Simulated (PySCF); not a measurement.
# KH: bond curves at several levels of theory

One job finds the state of KH, follows it along the bond with each method and fits the curves.

Program: PySCF 2.14.0. Level of theory: K 3-21G, H 3-21G, no relativity. These are calculated values, not measurements.

## Step 1: The job

The job is set up so:

```
atoms                         : K, H
charge                        : 0
basis                         : K 3-21G, H 3-21G
Hamiltonian                   : no relativity
basis functions               : 19
electrons treated             : 20
masses in u                   : 38.9637, 1.0078
levels                        : PBE0, PBE, r²SCAN, r²SCANh, LDA, BP86, HF, MP2, SCS-MP2, CCSD, CCSD(T)
grid                          : 80 radial by 434 angular points
occupations                   : held fixed by the projection of orbital angular momentum
dissociation limit            : K + H, each in its ground configuration
starting distance in angstrom : 2.265
values of 2S to try           : 0, 2
```

The run is started by

```bash
$ OMP_NUM_THREADS=1 python dia.py task.json out
```

Further steps of the session: First curve: PBE0; Excited determinants; PBE; r²SCAN; r²SCANh (hybrid meta-GGA); LDA; BP86; RHF (mean field); Correlated methods on the Hartree–Fock reference.

**Question.** What will these runs give? Wanted: for each run, Re; ωe; De; μ.

As calculated:

Lowest PBE0 solution found, without spin–orbit coupling: ¹Σ⁺ (singlet), closed shell. The other levels ran on it alone.

| level | Re (Å) | ωe (cm⁻¹) | De (eV) | μ (D) |
| --- | --- | --- | --- | --- |
| RHF | 2.361 | 966 | 0.52 | -9.21 |
| RHF-MP2 | 2.382 | 915 | 0.88 | n/a |
| RHF-SCS-MP2 | 2.386 | 905 | 0.96 | n/a |
| RHF-CCSD | 2.418 | 835 | 1.15 | n/a |
| RHF-CCSD(T) | 2.418 | 835 | 1.15 | n/a |
| LDA | 2.304 | 920 | 1.80 | -7.36 |
| PBE | 2.338 | 894 | 1.53 | -7.52 |
| BP86 | 2.342 | 895 | 1.71 | -7.83 |
| r²SCAN | 2.356 | 913 | 1.54 | -8.40 |
| r²SCANh | 2.349 | 925 | 1.51 | -8.49 |
| PBE0 | 2.326 | 931 | 1.43 | -8.16 |
| measured | 2.2425 | 983.6 | n/a | n/a |

De is counted to K + H in their ground configurations. A positive dipole means K(−)H(+).

Measured values: Huber and Herzberg, Constants of Diatomic Molecules, 1979.

Differences from the measured constants:

| level | Re (mÅ) | ωe (%) |
| --- | --- | --- |
| RHF | +118 | -1.7 |
| RHF-MP2 | +139 | -6.9 |
| RHF-SCS-MP2 | +143 | -8.0 |
| RHF-CCSD | +175 | -15.1 |
| RHF-CCSD(T) | +175 | -15.2 |
| LDA | +62 | -6.5 |
| PBE | +95 | -9.1 |
| BP86 | +99 | -9.0 |
| r²SCAN | +113 | -7.2 |
| r²SCANh | +106 | -6.0 |
| PBE0 | +83 | -5.3 |

**Reading.** Against the measured constants, the bond length is nearest at LDA (+62 mÅ) and farthest at RHF-CCSD and RHF-CCSD(T) (+175 mÅ); the wavenumber is nearest at RHF (-1.7 %) and farthest at RHF-CCSD(T) (-15.2 %). In a basis this small the correlated methods are far from their limit, so the ranking is that of method and basis together. Of the levels with a De here, RHF gives the least (0.52 eV) and LDA the most (1.80 eV).

Correlated steps freeze 5 core orbitals. The basis is very small, so these numbers show the basis as much as the molecule. T1 is 0.030 near the minimum (highest on the curve 0.037), which may point to more than one leading configuration.

**Sources of the measured values.**

Huber and Herzberg, Constants of Diatomic Molecules, 1979 reports, for the gas: bond length Re 2.2425 Å; harmonic wavenumber ωe 983.6 cm⁻¹.
